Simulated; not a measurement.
# YSi2Os2: a trial structure relaxed, part 2 of 3

Aim: relax YSi2Os2 from this start, structure reported for this formula (I4/mmm, No. 139), and see where it ends.

DFT PBE, scalar-relativistic, plane waves, PAW. The steps go on from the part before.

### Step 3. Relaxing cell and atoms

The COD entry's cell or inner coordinates are ideal or old and differ from later refinements, so a difference from it is no clean test against experiment.

input.yaml reads:

```yaml
crystal:
  lattice:
    - [-2.0677, 2.0677, 4.8454]
    - [2.0677, -2.0677, 4.8454]
    - [2.0677, 2.0677, -4.8454]
  atoms:
    - { symbol: "Y", position: [0.0, 0.0, 0.0] }
    - { symbol: Si, position: [0.375, 0.375, 0.0] }
    - { symbol: Si, position: [0.625, 0.625, 0.0] }
    - { symbol: Os, position: [0.75, 0.25, 0.5] }
    - { symbol: Os, position: [0.25, 0.75, 0.5] }
basis:
  ecutwfc: 420
kpoints:
  mp_grid: { grid: [12, 12, 12] }
hamiltonian:
  xc: pbe
scf:
  occupations: { method: gaussian, width: 0.1 }
output:
  forces: true
  stress: true
  eigenvalues: true
  write_density: true
  write_potential: true
  elf: true
  volumetric_format: npy
relax:
  adjacent_minimum: "off"
  f_tol: 0.01
  max_steps: 80
  cell: { stress_tol: 0.05 }
```

On the command line:

```console
> dft run input.yaml --threads 1 --pin off --max-ram 2560MiB --backend cpu --events-out ev --progress --plain --runs-dir out
```

What it wrote:

```text
Warning: RAYON_NUM_THREADS=1 ignored (pool sized by the plan → 1); use --threads N
Engine: dft, x86_64-unknown-linux-gnu
Pseudopotentials: kind: paw
Pseudopotential: Y, paw, valence charge 11, recommended cutoff 420 eV (normal), Y.paw
Pseudopotential: Si, paw, valence charge 4, recommended cutoff 420 eV (normal), Si.paw
Pseudopotential: Os, paw, valence charge 16, recommended cutoff 420 eV (normal), Os.paw
Functional definition: PBE
  parameter kappa = 0.804
  parameter beta = 0.06672455060314922
  exchange = pbe_x(kappa = kappa, mu = beta*pi^2/3)
  correlation = pbe_c(beta = beta)
Crystal: 5 atoms, lattice volume = 82.864 Å³
Basis set: ecut = 420 eV, 1637 PW (Γ), exchange–correlation on 80×80×80 points (8 copies of the dense FFT grid, shifted against one another)
Bands: 31, of which v1, the nominal top of the filled ones, is band 26 counted from 1 (25 counted from 0)
Symmetry: 16 space group operations
Space group: I4/mmm (ITA 139), of the structure as read, at distance tolerance 4.4e-5 Å
k-points: 163 of 1728
Non-local potential: Y, projectors of the file, l = 0: 3, l = 1: 2, l = 2: 2, l = 3: 1
Non-local potential: Si, projectors of the file, l = 0: 2, l = 1: 2, l = 2: 2
Non-local potential: Os, projectors of the file, l = 0: 3, l = 1: 2, l = 2: 2, l = 3: 1
PAW form: soft (Blöchl's): semilocal exchange-correlation on the pseudo side does not see the compensation charge
PAW one-centre angular grid: Y, 590 points (default); XC on 64 Gauss nodes
PAW one-centre angular grid: Si, 110 points (default); XC on 64 Gauss nodes
PAW one-centre angular grid: Os, 590 points (default); XC on 64 Gauss nodes
Initial density: superposition of atomic densities (neutral atoms: chi_scale 0, normalization atom), corrected by the library's trained network
Initial wavefunctions: pseudopotential atomic-orbital guess
Functional: x = pbe(κ = 0.804, μ = 0.2195149727645171), c = pbe(β = 0.06672455060314922)
SCF iter   1: F=—  HF=-27892.922635 eV  |F-HF|=—  |Δ(HF+E_count)|=         —  Δρ=2.26e-3  dr2=2.62e-3  ethr=1.77e-3  ⟨swp⟩=5.4  Hψ=20165  notcnv=0
preconditioner: auto → Kerker (q_TF=auto, 2.516 Å⁻¹)  [metal: Δε(μ)=0.002 eV  Ē_g=9.568 eV  σ=0.100 eV  W_gap=0.01  n_scr=30 (ndim 8)  ℏωp=23.4 eV  f_vac=0.000  D(μ)=3.30/eV (n_scr^D=32)]
SCF iter   2: F=—  HF=-27892.923666 eV  |F-HF|=—  |Δ(HF+E_count)|=   1.03e-3  Δρ=1.26e-3  dr2=1.02e-3  ethr=5.13e-6  ⟨swp⟩=2.3  Hψ=9353  notcnv=0
SCF iter   3: F=—  HF=-27892.923774 eV  |F-HF|=—  |Δ(HF+E_count)|=   1.08e-4  Δρ=2.04e-4  dr2=4.31e-5  ethr=1.99e-6  ⟨swp⟩=2.2  Hψ=6419  notcnv=0
SCF iter   4: F=—  HF=-27892.923759 eV  |F-HF|=—  |Δ(HF+E_count)|=   1.51e-5  Δρ=7.73e-5  dr2=6.53e-6  ethr=8.45e-8  ⟨swp⟩=2.1  Hψ=6839  notcnv=0
SCF iter   5: F=—  HF=-27892.923758 eV  |F-HF|=—  |Δ(HF+E_count)|=   9.46e-7  Δρ=1.60e-5  dr2=1.11e-7  ethr=1.28e-8  ⟨swp⟩=2.0  Hψ=6981  notcnv=0
SCF iter   6: F=-27892.923758 eV  HF=-27892.923758 eV  |F-HF|=4.66e-10  |Δ(HF+E_count)|=   5.99e-8  Δρ=2.73e-6  dr2=6.04e-9  ethr=1.96e-10  ⟨swp⟩=10.1  Hψ=31340  notcnv=0
SCF 1 converged in 6 iterations: F = -27892.923758 eV  dr2 = 6.04e-9
relax step   1: F+E_penalty+E_count = -27892.92375827 eV  Δ(F+E_penalty+E_count) = +0.000e0 eV  max|allowed force component| = 2.872e-1 eV/Å  Δτ_max = 0.0000 Å  P = +2.556 GPa  Ω = 82.864 Å³  (6 SCF iters, dr2 threshold 1.00e-7 eV, accepted)
Crystal: 5 atoms, lattice volume = 84.805 Å³
Basis set: ecut = 420 eV, 1653 PW (Γ), exchange–correlation on 80×80×80 points (8 copies of the dense FFT grid, shifted against one another)
Initial density: handed on by an earlier stage of this run
Initial wavefunctions: those handed on with the density
iter 1 solved again at ethr=7.80e-5 eV; its pass at ethr=3.10e-3 eV (dr2=3.98e-2 eV) is discarded
SCF iter   1: F=—  HF=-27892.945717 eV  |F-HF|=—  |Δ(HF+E_count)|=         —  Δρ=4.22e-3  dr2=4.06e-2  ethr=7.80e-5  ⟨swp⟩=1.0  Hψ=24412  notcnv=0
preconditioner: auto → Kerker (q_TF=auto, 2.507 Å⁻¹)  [metal: Δε(μ)=0.028 eV  Ē_g=9.492 eV  σ=0.100 eV  W_gap=0.16  n_scr=30 (ndim 8)  ℏωp=23.2 eV  f_vac=0.000  D(μ)=2.68/eV (n_scr^D=14)]
SCF iter   2: F=—  HF=-27892.941052 eV  |F-HF|=—  |Δ(HF+E_count)|=   4.67e-3  Δρ=2.01e-3  dr2=1.05e-2  ethr=7.80e-5  ⟨swp⟩=1.0  Hψ=5053  notcnv=0
SCF iter   3: F=—  HF=-27892.939423 eV  |F-HF|=—  |Δ(HF+E_count)|=   1.63e-3  Δρ=3.32e-4  dr2=2.38e-4  ethr=2.06e-5  ⟨swp⟩=2.1  Hψ=6197  notcnv=0
SCF iter   4: F=—  HF=-27892.939381 eV  |F-HF|=—  |Δ(HF+E_count)|=   4.23e-5  Δρ=6.86e-5  dr2=4.64e-6  ethr=4.67e-7  ⟨swp⟩=2.0  Hψ=6997  notcnv=0
iter 5 did not close the SCF: its close was put off for the readings that it lacked (scf_convergence_deferred on its scf_iter line)
SCF iter   5: F=-27892.939380 eV  HF=-27892.939380 eV  |F-HF|=7.67e-9  |Δ(HF+E_count)|=   6.13e-7  Δρ=1.27e-5  dr2=1.37e-7  ethr=9.11e-9  ⟨swp⟩=2.1  Hψ=7381  notcnv=0
SCF iter   6: F=-27892.939380 eV  HF=-27892.939380 eV  |F-HF|=3.53e-10  |Δ(HF+E_count)|=   2.16e-8  Δρ=2.60e-6  dr2=5.18e-9  ethr=2.69e-10  ⟨swp⟩=6.8  Hψ=32902  notcnv=0
SCF 2 converged in 6 iterations: F = -27892.939380 eV  dr2 = 5.18e-9
relax step   2: F+E_penalty+E_count = -27892.93938018 eV  Δ(F+E_penalty+E_count) = -1.562e-2 eV  max|allowed force component| = 2.290e-1 eV/Å  Δτ_max = 0.0201 Å  P = -1.340 GPa  Ω = 84.805 Å³  energy of the carried Pulay correction = -4.839e-4 eV  (6 SCF iters, dr2 threshold 5.00e-7 eV, accepted)
Crystal: 5 atoms, lattice volume = 84.416 Å³
iter 1 solved again at ethr=2.12e-7 eV; its pass at ethr=3.10e-3 eV (dr2=1.08e-4 eV) is discarded
SCF iter   1: F=—  HF=-27892.942841 eV  |F-HF|=—  |Δ(HF+E_count)|=         —  Δρ=4.17e-4  dr2=1.65e-4  ethr=2.12e-7  ⟨swp⟩=3.0  Hψ=24653  notcnv=0
preconditioner: auto → Kerker (q_TF=auto, 2.509 Å⁻¹)  [metal: Δε(μ)=0.008 eV  Ē_g=9.511 eV  σ=0.100 eV  W_gap=0.04  n_scr=30 (ndim 8)  ℏωp=23.2 eV  f_vac=0.000  D(μ)=2.86/eV (n_scr^D=22)]
SCF iter   2: F=—  HF=-27892.942810 eV  |F-HF|=—  |Δ(HF+E_count)|=   3.11e-5  Δρ=2.28e-4  dr2=4.71e-5  ethr=2.12e-7  ⟨swp⟩=2.4  Hψ=7098  notcnv=0
SCF iter   3: F=—  HF=-27892.942795 eV  |F-HF|=—  |Δ(HF+E_count)|=   1.47e-5  Δρ=3.35e-5  dr2=1.08e-6  ethr=9.24e-8  ⟨swp⟩=2.0  Hψ=7124  notcnv=0
iter 4 did not close the SCF: its close was put off for the readings that it lacked (scf_convergence_deferred on its scf_iter line)
SCF iter   4: F=-27892.942795 eV  HF=-27892.942795 eV  |F-HF|=2.80e-10  |Δ(HF+E_count)|=   2.80e-7  Δρ=6.92e-6  dr2=3.49e-8  ethr=2.12e-9  ⟨swp⟩=2.1  Hψ=7266  notcnv=0
iter 5 did not close the SCF: its close was put off for the readings that it lacked (scf_convergence_deferred on its scf_iter line)
SCF iter   5: F=-27892.942795 eV  HF=-27892.942795 eV  |F-HF|=9.09e-11  |Δ(HF+E_count)|=   3.05e-9  Δρ=1.40e-6  dr2=1.76e-9  ethr=6.84e-11  ⟨swp⟩=2.8  Hψ=8106  notcnv=0
SCF iter   6: F=-27892.942795 eV  HF=-27892.942795 eV  |F-HF|=7.28e-12  |Δ(HF+E_count)|=  1.38e-10  Δρ=2.29e-7  dr2=4.64e-11  ethr=3.44e-12  ⟨swp⟩=4.6  Hψ=24711  notcnv=0
SCF 3 converged in 6 iterations: F = -27892.942795 eV  dr2 = 4.64e-11
relax step   3: F+E_penalty+E_count = -27892.94279484 eV  Δ(F+E_penalty+E_count) = -3.415e-3 eV  max|allowed force component| = 1.247e-1 eV/Å  Δτ_max = 0.0022 Å  P = -0.354 GPa  Ω = 84.416 Å³  energy of the carried Pulay correction = -3.877e-4 eV  (6 SCF iters, dr2 threshold 5.00e-7 eV, accepted)
Crystal: 5 atoms, lattice volume = 84.334 Å³
iter 1 solved again at ethr=1.46e-6 eV; its pass at ethr=3.10e-3 eV (dr2=7.45e-4 eV) is discarded
SCF iter   1: F=—  HF=-27892.943796 eV  |F-HF|=—  |Δ(HF+E_count)|=         —  Δρ=5.47e-4  dr2=7.23e-4  ethr=1.46e-6  ⟨swp⟩=2.0  Hψ=19882  notcnv=0
preconditioner: auto → Kerker (q_TF=auto, 2.509 Å⁻¹)  [metal: Δε(μ)=0.013 eV  Ē_g=9.523 eV  σ=0.100 eV  W_gap=0.07  n_scr=30 (ndim 8)  ℏωp=23.2 eV  f_vac=0.000  D(μ)=2.74/eV (n_scr^D=14)]
SCF iter   2: F=—  HF=-27892.943718 eV  |F-HF|=—  |Δ(HF+E_count)|=   7.81e-5  Δρ=2.90e-4  dr2=2.23e-4  ethr=1.42e-6  ⟨swp⟩=1.0  Hψ=5053  notcnv=0
SCF iter   3: F=—  HF=-27892.943682 eV  |F-HF|=—  |Δ(HF+E_count)|=   3.56e-5  Δρ=3.91e-5  dr2=3.27e-6  ethr=4.38e-7  ⟨swp⟩=2.2  Hψ=6590  notcnv=0
iter 4 did not close the SCF: its close was put off for the readings that it lacked (scf_convergence_deferred on its scf_iter line)
SCF iter   4: F=-27892.943681 eV  HF=-27892.943681 eV  |F-HF|=5.66e-8  |Δ(HF+E_count)|=   6.37e-7  Δρ=9.92e-6  dr2=1.23e-7  ethr=6.41e-9  ⟨swp⟩=2.0  Hψ=7070  notcnv=0
iter 5 did not close the SCF: its close was put off for the readings that it lacked (scf_convergence_deferred on its scf_iter line)
SCF iter   5: F=-27892.943681 eV  HF=-27892.943681 eV  |F-HF|=9.20e-10  |Δ(HF+E_count)|=   2.10e-8  Δρ=1.84e-6  dr2=3.61e-9  ethr=2.42e-10  ⟨swp⟩=2.4  Hψ=7250  notcnv=0
SCF iter   6: F=-27892.943681 eV  HF=-27892.943681 eV  |F-HF|=1.46e-11  |Δ(HF+E_count)|=  1.93e-10  Δρ=3.27e-7  dr2=1.01e-10  ethr=7.09e-12  ⟨swp⟩=4.7  Hψ=25573  notcnv=0
the search or the solves at the SCF's close seem to have found levels that the self-consistency loop had missed (the run counts 1). By its estimate they hold under 1e-12 electrons; where the run keeps them, the occupations were computed again with them
SCF 4 converged in 6 iterations: F = -27892.943681 eV  dr2 = 1.01e-10
relax step   4: F+E_penalty+E_count = -27892.94368143 eV  Δ(F+E_penalty+E_count) = -8.866e-4 eV  max|allowed force component| = 1.641e-2 eV/Å  Δτ_max = 0.0057 Å  P = +0.041 GPa  Ω = 84.334 Å³  energy of the carried Pulay correction = -3.674e-4 eV  (6 SCF iters, dr2 threshold 5.00e-7 eV, accepted)
Crystal: 5 atoms, lattice volume = 84.369 Å³
iter 1 solved again at ethr=1.19e-7 eV; its pass at ethr=3.10e-3 eV (dr2=6.06e-5 eV) is discarded
SCF iter   1: F=—  HF=-27892.943701 eV  |F-HF|=—  |Δ(HF+E_count)|=         —  Δρ=1.58e-4  dr2=6.06e-5  ethr=1.19e-7  ⟨swp⟩=2.4  Hψ=21587  notcnv=0
preconditioner: auto → Kerker (q_TF=auto, 2.509 Å⁻¹)  [metal: Δε(μ)=0.013 eV  Ē_g=9.521 eV  σ=0.100 eV  W_gap=0.07  n_scr=30 (ndim 8)  ℏωp=23.2 eV  f_vac=0.000  D(μ)=2.74/eV (n_scr^D=14)]
SCF iter   2: F=—  HF=-27892.943704 eV  |F-HF|=—  |Δ(HF+E_count)|=   2.71e-6  Δρ=7.49e-5  dr2=1.55e-5  ethr=1.19e-7  ⟨swp⟩=1.0  Hψ=5053  notcnv=0
SCF iter   3: F=—  HF=-27892.943698 eV  |F-HF|=—  |Δ(HF+E_count)|=   5.96e-6  Δρ=1.33e-5  dr2=5.83e-7  ethr=3.03e-8  ⟨swp⟩=1.7  Hψ=5567  notcnv=0
iter 4 did not close the SCF: its close was put off for the readings that it lacked (scf_convergence_deferred on its scf_iter line)
SCF iter   4: F=-27892.943698 eV  HF=-27892.943698 eV  |F-HF|=6.15e-9  |Δ(HF+E_count)|=   1.52e-7  Δρ=3.48e-6  dr2=1.25e-8  ethr=1.14e-9  ⟨swp⟩=1.9  Hψ=6144  notcnv=0
iter 5 did not close the SCF: its close was put off for the readings that it lacked (scf_convergence_deferred on its scf_iter line)
SCF iter   5: F=-27892.943698 eV  HF=-27892.943698 eV  |F-HF|=7.28e-11  |Δ(HF+E_count)|=   3.16e-9  Δρ=6.67e-7  dr2=3.43e-10  ethr=2.45e-11  ⟨swp⟩=2.0  Hψ=7233  notcnv=0
SCF iter   6: F=-27892.943698 eV  HF=-27892.943698 eV  |F-HF|=2.18e-11  |Δ(HF+E_count)|=  7.28e-12  Δρ=1.32e-7  dr2=2.45e-11  ethr=1.00e-12  ⟨swp⟩=4.2  Hψ=23980  notcnv=0
SCF 5 converged in 6 iterations: F = -27892.943698 eV  dr2 = 2.45e-11
relax step   5: F+E_penalty+E_count = -27892.94369762 eV  Δ(F+E_penalty+E_count) = -1.619e-5 eV  max|allowed force component| = 2.879e-4 eV/Å  Δτ_max = 0.0013 Å  P = +0.004 GPa  Ω = 84.369 Å³  energy of the carried Pulay correction = -3.763e-4 eV  (6 SCF iters, accepted)
Initial wavefunctions: pseudopotential atomic-orbital guess (no wavefunctions were taken with the density)
iter 1 solved again at ethr=1.10e-7 eV; its pass at ethr=3.10e-3 eV (dr2=5.61e-5 eV) is discarded
SCF iter   1: F=—  HF=-27892.944032 eV  |F-HF|=—  |Δ(HF+E_count)|=         —  Δρ=1.16e-4  dr2=3.60e-7  ethr=1.10e-7  ⟨swp⟩=3.0  Hψ=33148  notcnv=0
preconditioner: auto → Kerker (q_TF=auto, 2.509 Å⁻¹)  [metal: Δε(μ)=0.013 eV  Ē_g=9.521 eV  σ=0.100 eV  W_gap=0.07  n_scr=30 (ndim 8)  ℏωp=23.2 eV  f_vac=0.000  D(μ)=2.75/eV (n_scr^D=14)]
SCF iter   2: F=—  HF=-27892.944069 eV  |F-HF|=—  |Δ(HF+E_count)|=   3.65e-5  Δρ=5.90e-5  dr2=9.21e-8  ethr=7.05e-10  ⟨swp⟩=2.7  Hψ=9003  notcnv=0
SCF iter   3: F=—  HF=-27892.944079 eV  |F-HF|=—  |Δ(HF+E_count)|=   1.00e-5  Δρ=7.31e-7  dr2=1.05e-10  ethr=1.80e-10  ⟨swp⟩=2.3  Hψ=6425  notcnv=0
iter 4 did not close the SCF: its close was put off for the readings that it lacked (scf_convergence_deferred on its scf_iter line)
SCF iter   4: F=-27892.944079 eV  HF=-27892.944079 eV  |F-HF|=3.64e-12  |Δ(HF+E_count)|=  5.17e-10  Δρ=1.83e-7  dr2=1.26e-11  ethr=1.00e-12  ⟨swp⟩=2.0  Hψ=6937  notcnv=0
iter 5 did not close the SCF: its close was put off for the readings that it lacked (scf_convergence_deferred on its scf_iter line)
SCF iter   5: F=-27892.944079 eV  HF=-27892.944079 eV  |F-HF|=7.28e-12  |Δ(HF+E_count)|=  1.09e-11  Δρ=2.34e-8  dr2=4.43e-13  ethr=1.00e-12  ⟨swp⟩=1.0  Hψ=5053  notcnv=0
iter 6 did not close the SCF: its close was put off for the readings that it lacked (scf_convergence_deferred on its scf_iter line)
SCF iter   6: F=-27892.944079 eV  HF=-27892.944079 eV  |F-HF|=0.00e0  |Δ(HF+E_count)|=  1.09e-11  Δρ=6.22e-9  dr2=7.36e-14  ethr=1.00e-12  ⟨swp⟩=1.0  Hψ=5053  notcnv=0
iter 7 did not close the SCF: its close was put off for the readings that it lacked (scf_convergence_deferred on its scf_iter line)
SCF iter   7: F=-27892.944079 eV  HF=-27892.944079 eV  |F-HF|=7.28e-12  |Δ(HF+E_count)|=    0.00e0  Δρ=1.71e-9  dr2=2.32e-15  ethr=1.00e-12  ⟨swp⟩=1.0  Hψ=5053  notcnv=0
SCF iter   8: F=-27892.944079 eV  HF=-27892.944079 eV  |F-HF|=1.82e-11  |Δ(HF+E_count)|=  1.46e-11  Δρ=5.59e-10  dr2=2.08e-16  ethr=1.00e-12  ⟨swp⟩=2.0  Hψ=13184  notcnv=0
SCF 6 converged in 8 iterations: F = -27892.944079 eV  dr2 = 2.08e-16
relax step   6: F+E_penalty+E_count = -27892.94407854 eV  Δ(F+E_penalty+E_count) = -3.809e-4 eV  max|allowed force component| = 3.304e-4 eV/Å  Δτ_max = 0.0000 Å  P = +0.003 GPa  Ω = 84.369 Å³  stress off target by 6.75e-3 GPa  SCF on the basis re-selected at this cell (its energy is not comparable with the rows above)  (8 SCF iters)
basis re-selected at this cell: Δ(F+E_penalty+E_count) = -3.809e-4 eV, ΔP = -0.001 GPa vs the last step (what re-selecting the basis moved, of the pressure what is left beyond the Pulay correction that the steps carried, after the strain that the cell walked since its last selection, with what the two solves' SCF thresholds leave and, on support functions, any second-order correction that the steps lacked; it is no measure of the basis error at this ecutwfc). This SCF's stress stands 6.75e-3 GPa from its target on what of the cell is left free (relax.cell.stress_tol is 5.00e-2 GPa) and its largest allowed force component is 3.30e-4 eV/Å (relax.f_tol is 1.00e-2 eV/Å): within both
SCF converged after 8 iterations
Free energy (F): -27892.944079 eV
Harris-Foulkes:  -27892.944079 eV  (|F-HF|=1.82e-11)
Internal energy: -27892.930338 eV  (E = F + TS)
E sigma→0 (E₀):  -27892.937208 eV
Entropy (-TS):   -0.013741 eV (-2.748 meV/atom)
Fermi energy:    15.340298 eV
--- Per-component energies (eV) ---
  E_band       = -413.489987
  E_kinetic    = 1521.892240
  E_local      = -3582.139572  (includes V_loc(G=0)·N_el)
  E_nonlocal   = 96.334414
  E_hartree    = 1448.056027
  E_xc         = -821.958487
  E_vxc        = -867.088424  (∫ρ·V_xc dr)
  E_paw        = -21875.344961  (= ΣΔE_a)
  E_vpaw       = -478.600556  (= ΣTr[D̂ρ^β])
  E_aug_tail   = -0.000143  (compensation charges beyond the density's cutoff)
  E_ewald      = -4679.769856
  E_smearing   = -0.013741  (= −TS)
  E_closure    = 0.000000  (closes the sum)
  Σ components = -27892.944079   (vs F -27892.944079, Δ=0.00e0)
--- Forces (eV/Å), atoms counted from 1 ---
  atom   1  Y     -0.00000000     0.00000000     0.00000000
  atom   2  Si    -0.00000000     0.00000000    -0.00033041
  atom   3  Si    -0.00000000     0.00000000     0.00033041
  atom   4  Os     0.00000000    -0.00000000     0.00000000
  atom   5  Os     0.00000000    -0.00000000     0.00000000
  max |Σ_I F_I| component: 1.04e-17 eV/Å
--- Stress (GPa, compression-positive) ---
        0.000446      -0.000000       0.000000
       -0.000000       0.000446       0.000000
        0.000000      -0.000000       0.006751
  P = ⅓ Tr σ = 0.0025 GPa (0.025 kbar)
--- Band table (eV; the first three rows and the last of 163) ---
  k-point 0: bands = ["-69.9768", "-69.9557", "-29.6361", "-29.6361", "-29.4096", "-29.4096", "-29.3888", "-29.3365", "-26.9357", "-6.9707", "-6.9707", "-6.8865", "4.2738", "7.5880", "9.2094", "11.0803", "11.0803", "11.1738", "13.0237", "13.5462", "13.5462", "14.3143", "14.5326", "15.0053", "15.0053", "15.1099", "15.7751", "17.6733", "18.3890", "18.7178", "18.7178"]
  k-point 1: bands = ["-69.9760", "-69.9564", "-29.6382", "-29.6197", "-29.4272", "-29.4081", "-29.3869", "-29.3382", "-26.9351", "-6.9770", "-6.9750", "-6.8859", "4.4083", "7.6465", "9.3195", "10.8198", "11.1649", "11.3688", "12.7020", "13.0746", "13.8978", "14.2762", "14.5515", "14.9263", "15.0248", "15.0556", "15.6067", "17.5151", "17.6910", "18.8847", "18.9553"]
  k-point 2: bands = ["-69.9741", "-69.9583", "-29.6439", "-29.5746", "-29.4752", "-29.4039", "-29.3819", "-29.3428", "-26.9336", "-6.9931", "-6.9866", "-6.8842", "4.7844", "7.8032", "9.5148", "10.5383", "11.4003", "11.6609", "12.0575", "12.3281", "14.2311", "14.3028", "14.4603", "14.7498", "14.8298", "14.8377", "15.3331", "16.8741", "17.8029", "18.9731", "19.5132"]
  k-point 162: bands = ["-69.9768", "-69.9556", "-29.6362", "-29.6362", "-29.4095", "-29.4095", "-29.3920", "-29.3361", "-26.9311", "-6.9674", "-6.9674", "-6.9119", "5.4777", "5.8844", "9.5473", "11.0889", "11.0889", "11.2496", "12.4242", "12.5997", "12.9419", "12.9419", "15.7262", "15.8807", "15.8807", "16.1893", "17.6727", "17.8152", "18.3576", "18.9039", "19.3701"]
--- Relaxed structure (5 steps of the walk, 5 accepted, 1 SCFs on fresh bases) ---
  F+E_penalty+E_count = -27892.94407854 eV   max|allowed force component| = 3.304e-4 eV/Å   (the final SCF, on the basis selected at the relaxed cell)
  cell:  # Å, volume = 84.3693 Å³
    - [-2.085325454712328, 2.085325454712328, 4.85039009769457]
    - [2.085325454712328, -2.085325454712328, 4.85039009769457]
    - [2.085325454712328, 2.085325454712328, -4.85039009769457]
  atoms:
    - { symbol: Y, position: [2.685108777361219e-20, 2.6851087773612152e-20, -5.297541499590078e-35] }
    - { symbol: Si, position: [0.37198343241110243, 0.37198343241110243, -6.076671616519283e-35] }
    - { symbol: Si, position: [0.6280165675888977, 0.6280165675888977, -1.060092973197099e-34] }
    - { symbol: Os, position: [0.7499999999999999, 0.25, 0.5] }
    - { symbol: Os, position: [0.25, 0.7499999999999999, 0.5] }
```

Run time: 2.3 min. Hardware: 1 thread of Oxide Virtual Turin-like (Zen 5), shared host; peak memory 0.67 GiB.

Relaxation path:

| step | E - E(step 1) (eV/cell) | largest force component (eV/Å) | pressure (GPa) | volume (Å³) |
| --- | --- | --- | --- | --- |
| 1 | 0.0000 | 0.2872 | 2.56 | 82.86 |
| 2 | -0.0156 | 0.2290 | -1.34 | 84.81 |
| 3 | -0.0190 | 0.1247 | -0.35 | 84.42 |
| 4 | -0.0199 | 0.0164 | 0.04 | 84.33 |
| 5 | -0.0199 | 0.0003 | 0.00 | 84.37 |
| 6 | -0.0203 | 0.0003 | 0.00 | 84.37 |

Step 1 is the start. Step 6 repeats the geometry before it on a plane-wave basis chosen anew for that cell, so its energy need not be comparable with the rows above.

Lengths and angles in the start's conventional setting:

|  | before | after | change |
| --- | --- | --- | --- |
| a (Å) | 4.135 | 4.171 | +0.9 % |
| b (Å) | 4.135 | 4.171 | +0.9 % |
| c (Å) | 9.691 | 9.701 | +0.1 % |
| volume (Å³/atom) | 16.57 | 16.87 | +1.8 % |
| shortest distance (Å) | 2.396 | 2.398 | +0.1 % |
| space group (0.01 Å) | I4/mmm | I4/mmm | same |

Forces and stress were held to the start's 16 operations: a distortion of lower symmetry was not tested.

The maps below are laid out on this run's own conventional cell (a, b, c = 4.171, 4.171, 9.701 Å).

Density in a lattice plane of the grid's cell (edges 4.17 and 9.70 Å, at 0.000 of the third edge), which holds Y and Si and Os.

Ten even steps from '0' (0.07 e/Å³) to '9' (7.86 e/Å³):
```
4200000002
0000000000
0000010000
0001474100
0002898200
0001474100
0000010000
0000000000
0000000000
0000000000
0000000000
0000000000
0000010000
0001474100
0002898200
0001474100
0000010000
0000000000
4200000002
3410000014
```
Columns run along the first of these edges and rows up along the second, over one cell in 10 and 20 even steps from the bottom left corner. Atoms in the plane (fractional): Y at (0.00, 0.00), Si at (0.00, 0.37), Si at (0.00, 0.63), Os at (0.50, 0.75), Os at (0.50, 0.25).

ELF in the same plane.

Values, 12 rows by 6 columns:
```
0.74 0.36 0.24 0.36 0.24 0.35
0.10 0.25 0.32 0.49 0.32 0.25
0.37 0.38 0.63 0.29 0.63 0.38
0.18 0.64 0.39 0.49 0.39 0.64
0.35 0.56 0.49 0.36 0.49 0.56
0.89 0.67 0.24 0.15 0.24 0.67
0.35 0.56 0.49 0.36 0.49 0.56
0.18 0.64 0.39 0.49 0.39 0.64
0.37 0.38 0.63 0.29 0.63 0.38
0.10 0.25 0.32 0.49 0.32 0.25
0.74 0.35 0.24 0.36 0.24 0.36
0.34 0.85 0.07 0.15 0.07 0.85
```
Columns run along the first of these edges and rows up along the second, over one cell in 6 and 12 even steps from the bottom left corner. Atoms in the plane (fractional): Y at (0.00, 0.00), Si at (0.00, 0.37), Si at (0.00, 0.63), Os at (0.50, 0.75), Os at (0.50, 0.25).

Both are smooth fields of the valence electrons: close to the nuclei they are not physical.

Maxima of ELF outside the ion cores: 0.89 on the Si–Si line, 1.2 Å from Si; 0.71 on the Si–Os line, 1.0 Å from Si.

(Part 2 of 3 ends here.)
